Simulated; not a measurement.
# Ti2O3: one candidate structure, part 2 of 2

Aim: relax Ti2O3 from this start, structure listed in a database for this formula (P2_1/m, No. 11), and see where it ends.

DFT r2SCAN, scalar-relativistic, plane waves, PAW. Earlier steps stand in the parts before.

## Step 3: Relaxing cell and atoms

File input.yaml:

```yaml
crystal:
  lattice:
    - [5.1555033072, 0.0, 0.0]
    - [0.0, 3.0149673, 0.0]
    - [-1.4725140342, 0.0, 7.0798781824]
  atoms:
    - { symbol: Ti, position: [0.159344, 0.25, 0.6596335] }
    - { symbol: Ti, position: [0.26757601, 0.25, 0.02354785] }
    - { symbol: Ti, position: [0.73242399, 0.75, 0.97645215] }
    - { symbol: Ti, position: [0.840656, 0.75, 0.3403665] }
    - { symbol: O, position: [0.05941286, 0.75, 0.84812876] }
    - { symbol: O, position: [0.21069057, 0.75, 0.50475977] }
    - { symbol: O, position: [0.51716424, 0.25, 0.83273224] }
    - { symbol: O, position: [0.48283576, 0.75, 0.16726776] }
    - { symbol: O, position: [0.78930943, 0.25, 0.49524023] }
    - { symbol: O, position: [0.94058714, 0.25, 0.15187124] }
basis:
  ecutwfc: 500
kpoints:
  mp_grid: { grid: [8, 12, 6] }
hamiltonian:
  xc: r2scan
scf:
  occupations: { method: gaussian, width: 0.02 }
output:
  forces: true
  stress: true
  eigenvalues: true
relax:
  adjacent_minimum: "off"
  f_tol: 0.01
  max_steps: 80
  cell: { stress_tol: 0.05 }
```

Run with:

```
$ dft run input.yaml --threads 4 --pin off --max-ram 8192MiB --backend cpu --events-out ev --progress --plain --runs-dir out
```

Output:

```text
Warning: RAYON_NUM_THREADS=4 ignored (pool sized by the plan → 4); use --threads N
Engine: dft, aarch64-unknown-linux-gnu
Pseudopotentials: kind: paw
Pseudopotential: Ti, paw, valence charge 12, recommended cutoff 500 eV (meta_gga), Ti.paw
Pseudopotential: O, paw, valence charge 6, recommended cutoff 500 eV (meta_gga), O.paw
Functional definition: r2SCAN
  parameter k0 = 0.174
  parameter k1 = 0.065
  parameter a1 = 4.9479
  exchange = r2scan_x(k0 = k0, k1 = k1, a1 = a1)
  correlation = r2scan_c
Crystal: 10 atoms, lattice volume = 110.047 Å³
Basis set: ecut = 500 eV, 2813 PW (Γ), exchange–correlation on 160×96×216 points (64 copies of the dense FFT grid, shifted against one another)
Bands: 52, of which v1, the nominal top of the filled ones, is band 42 counted from 1 (41 counted from 0)
Symmetry: 4 space group operations
Space group: P21/m (ITA 11), of the structure as read, at distance tolerance 4.8e-5 Å
k-points: 182 of 576
Non-local potential: Ti, projectors of the file, l = 0: 3, l = 1: 2, l = 2: 3, l = 3: 1
Non-local potential: O, projectors of the file, l = 0: 2, l = 1: 2, l = 2: 1
PAW form: soft (Blöchl's): semilocal exchange-correlation on the pseudo side does not see the compensation charge
PAW frozen core: Ti, regenerated for the run's functional (the file was generated under x = pbe(κ = 0.804, μ = 0.2195149727645171), c = pbe(β = 0.06672455060314922))
PAW frozen core: O, regenerated for the run's functional (the file was generated under x = pbe(κ = 0.804, μ = 0.2195149727645171), c = pbe(β = 0.06672455060314922))
PAW one-centre angular grid: Ti, 590 points (default); XC on 160 Gauss nodes
PAW one-centre angular grid: O, 302 points (default); XC on 160 Gauss nodes
Initial density: superposition of atomic densities (neutral atoms: chi_scale 0, normalization atom), corrected by the library's trained network
Initial wavefunctions: pseudopotential atomic-orbital guess
Functional: x = r2scan, c = r2scan; τ floored in thin density (d = 2e-4 eV/Å³)
SCF iter   1: F=—  HF=-13443.693841 eV  |F-HF|=—  |Δ(HF+E_count)|=         —  Δρ=2.35e-2  dr2=6.06e-1  dr2_τ=5.62e-1  ethr=1.77e-3  ⟨swp⟩=6.0  Hψ=36851  notcnv=0
preconditioner: auto → Resta (q_TF=auto, 2.608 Å⁻¹)  ε∞=6.5  [insulator: Δε(μ)=0.328 eV  Ē_g=10.858 eV  σ=0.020 eV  W_gap=1.00  n_scr=32 (ndim 8)  ℏωp=25.5 eV  f_vac=0.081  D(μ)=0.00/eV (n_scr^D=0)  ε∞_Penn≈6.5]
SCF iter   2: F=—  HF=-13443.946890 eV  |F-HF|=—  |Δ(HF+E_count)|=   2.53e-1  Δρ=1.08e-2  dr2=6.53e-2  dr2_τ=2.00e-2  ethr=7.22e-4  ⟨swp⟩=2.7  Hψ=16962  notcnv=0  defer=481
SCF iter   3: F=—  HF=-13443.948792 eV  |F-HF|=—  |Δ(HF+E_count)|=   1.90e-3  Δρ=5.89e-3  dr2=3.97e-2  dr2_τ=2.08e-3  ethr=7.78e-5  ⟨swp⟩=2.6  Hψ=14464  notcnv=0  defer=481
SCF iter   4: F=—  HF=-13443.954799 eV  |F-HF|=—  |Δ(HF+E_count)|=   6.01e-3  Δρ=6.84e-3  dr2=1.11e-1  dr2_τ=3.70e-3  ethr=4.73e-5  ⟨swp⟩=3.1  Hψ=14580  notcnv=0  defer=481  recentre
SCF iter   5: F=—  HF=-13443.948188 eV  |F-HF|=—  |Δ(HF+E_count)|=   6.61e-3  Δρ=1.05e-3  dr2=1.51e-3  dr2_τ=1.25e-4  ethr=4.73e-5  ⟨swp⟩=2.9  Hψ=13531  notcnv=0  defer=481
SCF iter   6: F=—  HF=-13443.948302 eV  |F-HF|=—  |Δ(HF+E_count)|=   1.14e-4  Δρ=4.15e-4  dr2=3.40e-4  dr2_τ=2.08e-5  ethr=1.80e-6  ⟨swp⟩=2.1  Hψ=13656  notcnv=0  defer=477
SCF iter   7: F=—  HF=-13443.948303 eV  |F-HF|=—  |Δ(HF+E_count)|=   5.92e-7  Δρ=1.73e-4  dr2=3.84e-5  dr2_τ=2.75e-6  ethr=4.05e-7  ⟨swp⟩=2.0  Hψ=12068  notcnv=0  defer=477
SCF iter   8: F=—  HF=-13443.948311 eV  |F-HF|=—  |Δ(HF+E_count)|=   7.87e-6  Δρ=7.35e-5  dr2=5.53e-6  dr2_τ=5.22e-7  ethr=4.57e-8  ⟨swp⟩=2.0  Hψ=13380  notcnv=0  defer=477
SCF iter   9: F=—  HF=-13443.948311 eV  |F-HF|=—  |Δ(HF+E_count)|=   4.69e-7  Δρ=2.42e-5  dr2=8.37e-7  dr2_τ=5.86e-8  ethr=6.58e-9  ⟨swp⟩=2.0  Hψ=13666  notcnv=0  defer=477
SCF iter  10: F=—  HF=-13443.948311 eV  |F-HF|=—  |Δ(HF+E_count)|=   7.40e-8  Δρ=1.07e-5  dr2=1.23e-7  dr2_τ=1.58e-8  ethr=9.97e-10  ⟨swp⟩=2.0  Hψ=13355  notcnv=0  defer=477
SCF iter  11: F=-13443.948311 eV  HF=-13443.948311 eV  |F-HF|=6.02e-9  |Δ(HF+E_count)|=   1.10e-8  Δρ=4.63e-6  dr2=2.12e-8  dr2_τ=3.23e-9  ethr=1.19e-10  ⟨swp⟩=13.0  Hψ=35060  notcnv=0
SCF 1 converged in 11 iterations: F = -13443.948311 eV  dr2 = 2.12e-8
relax step   1: F+E_penalty+E_count = -13443.94831129 eV  Δ(F+E_penalty+E_count) = +0.000e0 eV  max|allowed force component| = 1.155e-1 eV/Å  Δτ_max = 0.0000 Å  P = -1.394 GPa  Ω = 110.047 Å³  (11 SCF iters, dr2 threshold 1.00e-7 eV, accepted)
Crystal: 10 atoms, lattice volume = 109.729 Å³
Basis set: ecut = 500 eV, 2801 PW (Γ), exchange–correlation on 160×96×216 points (64 copies of the dense FFT grid, shifted against one another)
Initial density: handed on by an earlier stage of this run
Initial wavefunctions: those handed on with the density
iter 1 solved again at ethr=1.15e-6 eV; its pass at ethr=3.10e-3 eV (dr2=9.67e-4 eV) is discarded
SCF iter   1: F=—  HF=-13443.950444 eV  |F-HF|=—  |Δ(HF+E_count)|=         —  Δρ=8.88e-4  dr2=7.85e-4  dr2_τ=8.11e-3  ethr=1.15e-6  ⟨swp⟩=2.0  Hψ=46865  notcnv=0
preconditioner: auto → Resta (q_TF=auto, 2.609 Å⁻¹)  ε∞=6.9  [insulator: Δε(μ)=0.360 eV  Ē_g=10.511 eV  σ=0.020 eV  W_gap=1.00  n_scr=32 (ndim 8)  ℏωp=25.6 eV  f_vac=0.080  D(μ)=0.00/eV (n_scr^D=0)  ε∞_Penn≈6.9]
SCF iter   2: F=—  HF=-13443.952142 eV  |F-HF|=—  |Δ(HF+E_count)|=   1.70e-3  Δρ=5.05e-4  dr2=2.68e-4  dr2_τ=1.38e-5  ethr=9.34e-7  ⟨swp⟩=2.0  Hψ=15646  notcnv=0
SCF iter   3: F=—  HF=-13443.952175 eV  |F-HF|=—  |Δ(HF+E_count)|=   3.26e-5  Δρ=6.23e-4  dr2=9.66e-4  dr2_τ=3.07e-5  ethr=3.19e-7  ⟨swp⟩=2.3  Hψ=14508  notcnv=0  recentre
SCF iter   4: F=—  HF=-13443.952109 eV  |F-HF|=—  |Δ(HF+E_count)|=   6.54e-5  Δρ=1.51e-4  dr2=3.25e-5  dr2_τ=2.74e-6  ethr=3.19e-7  ⟨swp⟩=2.0  Hψ=12414  notcnv=0
SCF iter   5: F=—  HF=-13443.952108 eV  |F-HF|=—  |Δ(HF+E_count)|=   1.39e-6  Δρ=6.01e-5  dr2=4.84e-6  dr2_τ=3.76e-7  ethr=3.87e-8  ⟨swp⟩=2.0  Hψ=12174  notcnv=0
SCF iter   6: F=-13443.952108 eV  HF=-13443.952108 eV  |F-HF|=3.53e-8  |Δ(HF+E_count)|=   6.27e-7  Δρ=2.10e-5  dr2=7.47e-7  dr2_τ=5.35e-8  ethr=1.19e-9  ⟨swp⟩=5.1  Hψ=42322  notcnv=0
SCF 2 converged in 6 iterations: F = -13443.952108 eV  dr2 = 7.47e-7
relax step   2: F+E_penalty+E_count = -13443.95210839 eV  Δ(F+E_penalty+E_count) = -3.797e-3 eV  max|allowed force component| = 5.409e-2 eV/Å  Δτ_max = 0.0057 Å  P = -0.406 GPa  Ω = 109.729 Å³  energy of the carried Pulay correction = +2.212e-4 eV  (6 SCF iters, dr2 threshold 1.00e-6 eV, accepted)
Crystal: 10 atoms, lattice volume = 109.610 Å³
Basis set: ecut = 500 eV, 2793 PW (Γ), exchange–correlation on 160×96×216 points (64 copies of the dense FFT grid, shifted against one another)
iter 1 solved again at ethr=3.69e-7 eV; its pass at ethr=3.10e-3 eV (dr2=3.10e-4 eV) is discarded
SCF iter   1: F=—  HF=-13443.952192 eV  |F-HF|=—  |Δ(HF+E_count)|=         —  Δρ=5.46e-4  dr2=2.73e-4  dr2_τ=3.80e-3  ethr=3.69e-7  ⟨swp⟩=2.4  Hψ=43067  notcnv=0
preconditioner: auto → Resta (q_TF=auto, 2.610 Å⁻¹)  ε∞=6.9  [insulator: Δε(μ)=0.367 eV  Ē_g=10.526 eV  σ=0.020 eV  W_gap=1.00  n_scr=32 (ndim 8)  ℏωp=25.6 eV  f_vac=0.080  D(μ)=0.00/eV (n_scr^D=0)  ε∞_Penn≈6.9]
SCF iter   2: F=—  HF=-13443.952767 eV  |F-HF|=—  |Δ(HF+E_count)|=   5.75e-4  Δρ=3.06e-4  dr2=9.17e-5  dr2_τ=5.29e-6  ethr=3.25e-7  ⟨swp⟩=2.1  Hψ=15936  notcnv=0
SCF iter   3: F=—  HF=-13443.952769 eV  |F-HF|=—  |Δ(HF+E_count)|=   2.28e-6  Δρ=2.92e-4  dr2=2.03e-4  dr2_τ=7.89e-6  ethr=1.09e-7  ⟨swp⟩=2.0  Hψ=13809  notcnv=0  recentre
SCF iter   4: F=—  HF=-13443.952756 eV  |F-HF|=—  |Δ(HF+E_count)|=   1.36e-5  Δρ=1.05e-4  dr2=1.90e-5  dr2_τ=1.19e-6  ethr=1.09e-7  ⟨swp⟩=2.0  Hψ=12333  notcnv=0
SCF iter   5: F=—  HF=-13443.952755 eV  |F-HF|=—  |Δ(HF+E_count)|=   7.69e-7  Δρ=3.86e-5  dr2=2.10e-6  dr2_τ=1.53e-7  ethr=2.26e-8  ⟨swp⟩=2.0  Hψ=11714  notcnv=0
SCF iter   6: F=-13443.952755 eV  HF=-13443.952755 eV  |F-HF|=4.90e-9  |Δ(HF+E_count)|=   3.41e-7  Δρ=1.39e-5  dr2=3.32e-7  dr2_τ=2.10e-8  ethr=7.07e-10  ⟨swp⟩=3.5  Hψ=37787  notcnv=0
SCF 3 converged in 6 iterations: F = -13443.952755 eV  dr2 = 3.32e-7
relax step   3: F+E_penalty+E_count = -13443.95275525 eV  Δ(F+E_penalty+E_count) = -6.469e-4 eV  max|allowed force component| = 1.547e-2 eV/Å  Δτ_max = 0.0052 Å  P = +0.060 GPa  Ω = 109.610 Å³  energy of the carried Pulay correction = +3.036e-4 eV  (6 SCF iters, dr2 threshold 5.94e-7 eV, accepted)
[... 11 lines left out ...]
relax step   4: F+E_penalty+E_count = -13443.95277536 eV  Δ(F+E_penalty+E_count) = -2.011e-5 eV  max|allowed force component| = 7.503e-3 eV/Å  Δτ_max = 0.0017 Å  P = +0.041 GPa  Ω = 109.666 Å³  energy of the carried Pulay correction = +2.652e-4 eV  (6 SCF iters, dr2 threshold 4.60e-8 eV, accepted)
[... 11 lines left out ...]
relax step   5: F+E_penalty+E_count = -13443.95273064 eV  Δ(F+E_penalty+E_count) = +4.471e-5 eV  max|allowed force component| = 1.551e-2 eV/Å  Δτ_max = 0.0024 Å  P = +0.010 GPa  Ω = 109.682 Å³  energy of the carried Pulay correction = +2.539e-4 eV  (7 SCF iters, dr2 threshold 1.26e-8 eV, rejected (line search))
[... 13 lines left out ...]
relax step   6: F+E_penalty+E_count = -13443.95278145 eV  Δ(F+E_penalty+E_count) = -6.091e-6 eV  max|allowed force component| = 3.526e-3 eV/Å  Δτ_max = 0.0010 Å  P = +0.002 GPa  Ω = 109.689 Å³  energy of the carried Pulay correction = +2.488e-4 eV  (9 SCF iters, accepted)
Initial wavefunctions: pseudopotential atomic-orbital guess (no wavefunctions were taken with the density)
iter 1 solved again at ethr=8.01e-8 eV; its pass at ethr=3.10e-3 eV (dr2=6.73e-5 eV) is discarded
SCF iter   1: F=—  HF=-13443.952535 eV  |F-HF|=—  |Δ(HF+E_count)|=         —  Δρ=1.76e-5  dr2=2.07e-8  dr2_τ=1.15e-7  ethr=8.01e-8  ⟨swp⟩=4.5  Hψ=64848  notcnv=0
SCF iter   2: F=—  HF=-13443.952536 eV  |F-HF|=—  |Δ(HF+E_count)|=   2.85e-7  Δρ=9.22e-6  dr2=9.00e-9  dr2_τ=3.07e-8  ethr=2.47e-11  ⟨swp⟩=3.5  Hψ=20839  notcnv=0
SCF iter   3: F=—  HF=-13443.952536 eV  |F-HF|=—  |Δ(HF+E_count)|=   1.57e-7  Δρ=3.98e-6  dr2=2.47e-8  dr2_τ=2.79e-9  ethr=1.07e-11  ⟨swp⟩=2.4  Hψ=16539  notcnv=0  recentre
SCF iter   4: F=—  HF=-13443.952536 eV  |F-HF|=—  |Δ(HF+E_count)|=   9.12e-9  Δρ=6.85e-7  dr2=3.87e-10  dr2_τ=8.05e-11  ethr=1.07e-11  ⟨swp⟩=2.0  Hψ=12258  notcnv=0
SCF iter   5: F=-13443.952536 eV  HF=-13443.952536 eV  |F-HF|=6.18e-11  |Δ(HF+E_count)|=  4.73e-11  Δρ=2.89e-7  dr2=9.70e-11  dr2_τ=1.03e-11  ethr=1.00e-12  ⟨swp⟩=4.9  Hψ=37458  notcnv=0
SCF 7 converged in 5 iterations: F = -13443.952536 eV  dr2 = 9.70e-11
relax step   7: F+E_penalty+E_count = -13443.95253592 eV  Δ(F+E_penalty+E_count) = +2.455e-4 eV  max|allowed force component| = 3.508e-3 eV/Å  Δτ_max = 0.0000 Å  P = +0.004 GPa  Ω = 109.689 Å³  stress off target by 5.81e-3 GPa  SCF on the basis re-selected at this cell (its energy is not comparable with the rows above)  (5 SCF iters)
basis re-selected at this cell: Δ(F+E_penalty+E_count) = +2.455e-4 eV, ΔP = +0.001 GPa vs the last step (what re-selecting the basis moved, of the pressure what is left beyond the Pulay correction that the steps carried, after the strain that the cell walked since its last selection, with what the two solves' SCF thresholds leave and, on support functions, any second-order correction that the steps lacked; it is no measure of the basis error at this ecutwfc). This SCF's stress stands 5.81e-3 GPa from its target on what of the cell is left free (relax.cell.stress_tol is 5.00e-2 GPa) and its largest allowed force component is 3.51e-3 eV/Å (relax.f_tol is 1.00e-2 eV/Å): within both
SCF converged after 5 iterations
Free energy (F): -13443.952536 eV
Harris-Foulkes:  -13443.952536 eV  (|F-HF|=6.18e-11)
Internal energy: -13443.952536 eV  (E = F + TS)
E sigma→0 (E₀):  -13443.952536 eV
Fermi energy:    12.452637 eV
--- Per-component energies (eV) ---
  E_band       = -794.482860
  E_kinetic    = 2159.864028
  E_local      = -6226.447790  (includes V_loc(G=0)·N_el)
  E_nonlocal   = 307.703568
  E_hartree    = 2499.744368
  E_xc         = -818.844922
  E_vxc        = -1174.821074  (∫ρ·V_xc dr)
  E_paw        = -5184.767877  (= ΣΔE_a)
  E_vpaw       = -937.895522  (= ΣTr[D̂ρ^β])
  E_aug_tail   = 0.006558  (compensation charges beyond the density's cutoff)
  E_vtau       = 77.618343  (kinetic-family band-sum trace: ∫τ·v_τ [+ j·A + Jᵃ·Aᵃ] dr)
  E_ewald      = -6180.004996
  E_core_change = -1.205474  (= ΣΔE_core)
  E_smearing   = -0.000000  (= −TS)
  E_closure    = 0.000000  (closes the sum)
  Σ components = -13443.952536   (vs F -13443.952536, Δ=0.00e0)
--- Forces (eV/Å), atoms counted from 1 ---
  atom   1  Ti     0.00350758     0.00000000    -0.00048829
  atom   2  Ti    -0.00031544     0.00000000     0.00330424
  atom   3  Ti     0.00031544     0.00000000    -0.00330424
  atom   4  Ti    -0.00350758     0.00000000     0.00048829
  atom   5  O     -0.00172862     0.00000000    -0.00048728
  atom   6  O     -0.00026480     0.00000000     0.00172184
  atom   7  O     -0.00010633     0.00000000     0.00026429
  atom   8  O      0.00010633     0.00000000    -0.00026429
  atom   9  O      0.00026480     0.00000000    -0.00172184
  atom  10  O      0.00172862     0.00000000     0.00048728
  max |Σ_I F_I| component: 4.34e-19 eV/Å
--- Stress (GPa, compression-positive) ---
        0.005656       0.000000      -0.000809
        0.000000       0.003847       0.000000
       -0.000809       0.000000       0.001582
  P = ⅓ Tr σ = 0.0037 GPa (0.037 kbar)
--- Band table (eV; the first three rows and the last of 182) ---
  k-point 0: bands = ["-48.5278", "-48.4844", "-48.1688", "-48.0984", "-23.9550", "-23.8705", "-23.8061", "-23.7693", "-23.7323", "-23.7000", "-23.6836", "-23.4144", "-23.3124", "-23.3024", "-23.0315", "-23.0274", "-10.1007", "-9.3514", "-8.9156", "-8.7626", "-8.4677", "-8.0822", "3.8258", "4.1188", "4.8536", "4.9208", "5.2004", "5.3127", "5.4219", "5.6482", "6.1564", "6.1665", "6.3515", "6.7785", "6.9273", "6.9848", "7.4193", "7.9263", "7.9504", "8.3497", "11.4556", "11.5451", "12.6917", "12.7302", "12.7827", "13.0739", "13.5493", "13.5898", "13.9314", "14.1092", "14.4767", "14.5410"]
  k-point 1: bands = ["-48.5273", "-48.4850", "-48.1686", "-48.0985", "-23.9622", "-23.8889", "-23.7938", "-23.7687", "-23.7055", "-23.7009", "-23.6890", "-23.4142", "-23.3124", "-23.3025", "-23.0657", "-23.0015", "-10.0739", "-9.3547", "-8.9971", "-8.7756", "-8.3996", "-8.0771", "3.8032", "4.0181", "4.7718", "5.1628", "5.3128", "5.3130", "5.4039", "5.6066", "6.1084", "6.1998", "6.3249", "6.7071", "6.9331", "7.0787", "7.4969", "7.8330", "7.8651", "8.3237", "11.4064", "11.6500", "12.6915", "12.7626", "12.7800", "13.0714", "13.4887", "13.5762", "13.9596", "14.1009", "14.4153", "14.6220"]
  k-point 2: bands = ["-48.5262", "-48.4862", "-48.1682", "-48.0987", "-23.9760", "-23.9126", "-23.7674", "-23.7670", "-23.7085", "-23.7026", "-23.6581", "-23.4136", "-23.3124", "-23.3027", "-23.0999", "-22.9849", "-10.0110", "-9.3793", "-9.1125", "-8.8028", "-8.2998", "-8.0681", "3.7595", "3.8569", "4.8908", "5.2872", "5.3167", "5.3667", "5.3853", "5.6492", "6.0822", "6.3085", "6.3632", "6.5835", "6.9531", "7.2632", "7.3446", "7.7029", "7.7573", "8.3009", "11.3651", "11.7992", "12.6783", "12.7264", "12.9089", "13.0666", "13.3664", "13.5330", "14.0137", "14.0817", "14.3775", "14.6959"]
  k-point 181: bands = ["-48.4713", "-48.4713", "-48.1010", "-48.1010", "-24.1798", "-24.1798", "-23.8864", "-23.8864", "-23.7082", "-23.7082", "-23.6560", "-23.6560", "-23.4099", "-23.4099", "-22.9824", "-22.9824", "-9.3584", "-9.3584", "-8.7760", "-8.7760", "-8.1232", "-8.1232", "3.7469", "3.7469", "4.4874", "4.4874", "5.4346", "5.4346", "5.6565", "5.6565", "6.2246", "6.2246", "6.3985", "6.3985", "6.9728", "6.9728", "7.0630", "7.0630", "7.9369", "7.9369", "11.3425", "11.3425", "13.1283", "13.1283", "13.5325", "13.5325", "13.6140", "13.6140", "14.0534", "14.0534", "14.3731", "14.3731"]
--- Relaxed structure (6 steps of the walk, 5 accepted, 1 SCFs on fresh bases) ---
  F+E_penalty+E_count = -13443.95253592 eV   max|allowed force component| = 3.508e-3 eV/Å   (the final SCF, on the basis selected at the relaxed cell)
  cell:  # Å, volume = 109.6891 Å³
    - [5.15659224325967, -1.4217094791918703e-18, -0.006402810280717625]
    - [-8.314236912383063e-19, 3.007814325860142, -7.3245810155057455e-19]
    - [-1.4816178185729365, -1.3139217393751708e-18, 7.073960804944155]
  atoms:
    - { symbol: Ti, position: [0.15845595812595387, 0.25, 0.6601414228916731] }
    - { symbol: Ti, position: [0.268021358614613, 0.25, 0.02296637037061324] }
    - { symbol: Ti, position: [0.731978641385387, 0.75, 0.9770336296293869] }
    - { symbol: Ti, position: [0.8415440418740463, 0.75, 0.33985857710832706] }
    - { symbol: O, position: [0.05865043274047918, 0.75, 0.8485833094598082] }
    - { symbol: O, position: [0.21019228137476728, 0.75, 0.5064153140256149] }
    - { symbol: O, position: [0.5163629761662388, 0.25, 0.8330667034632508] }
    - { symbol: O, position: [0.48363702383376134, 0.75, 0.16693329653674915] }
    - { symbol: O, position: [0.7898077186252326, 0.25, 0.4935846859743854] }
    - { symbol: O, position: [0.9413495672595209, 0.25, 0.151416690540192] }
```

It took 4.5 min on 4 threads of Arm Neoverse V1, shared host; peak memory 1.3 GiB.

Step by step:

| step | E - E(step 1) (eV/cell) | largest force component (eV/Å) | pressure (GPa) | volume (Å³) |
| --- | --- | --- | --- | --- |
| 1 | 0.0000 | 0.1155 | -1.39 | 110.05 |
| 2 | -0.0038 | 0.0541 | -0.41 | 109.73 |
| 3 | -0.0044 | 0.0155 | 0.06 | 109.61 |
| 4 | -0.0045 | 0.0075 | 0.04 | 109.67 |
| 5 | -0.0044 | 0.0155 | 0.01 | 109.68 |
| 6 | -0.0045 | 0.0035 | 0.00 | 109.69 |
| 7 | -0.0042 | 0.0035 | 0.00 | 109.69 |

Step 1 is the start. Step 7 repeats the geometry before it on a plane-wave basis chosen anew for that cell, so its energy need not be comparable with the rows above. Step 5 was tried and not accepted.

|  | before | after | change |
| --- | --- | --- | --- |
| a (Å) | 5.156 | 5.157 | 0.0 % |
| b (Å) | 3.015 | 3.008 | -0.2 % |
| c (Å) | 7.231 | 7.227 | -0.1 % |
| β (°) | 101.75 | 101.90 | +0.1 % |
| volume (Å³/atom) | 11.00 | 10.97 | -0.3 % |
| shortest distance (Å) | 1.928 | 1.921 | -0.4 % |
| space group (0.01 Å) | P2_1/m | P2_1/m | same |

The run keeps the 4 symmetry operations of the start, so it could not have lowered the symmetry.

## Step 4: Results

This closing draws on all 2 parts. Changes of volume or cell count from the first structure of part 1.

Formation energies count from the elements, computed with the same settings in runs not shown here.

| quantity | value |
| --- | --- |
| cell | a = 5.157 Å, b = 3.008 Å, c = 7.227 Å, α = 90.00°, β = 101.90°, γ = 90.00° |
| space group | P2_1/m (No. 11) |
| volume | 10.97 Å³/atom |
| gap on the mesh | 0.37 eV |
| formation energy from the elements | -3.057 eV/atom |

The space group stayed P2_1/m, and from the first guess the volume went from 11.00 to 10.97 Å³/atom. With -3.06 eV/atom it lies under the elements, which doesn't yet make it stable against other compounds of them.

These are semilocal Kohn-Sham gaps, which aren't the measured quantity. Such gaps usually fall short of the measured ones.
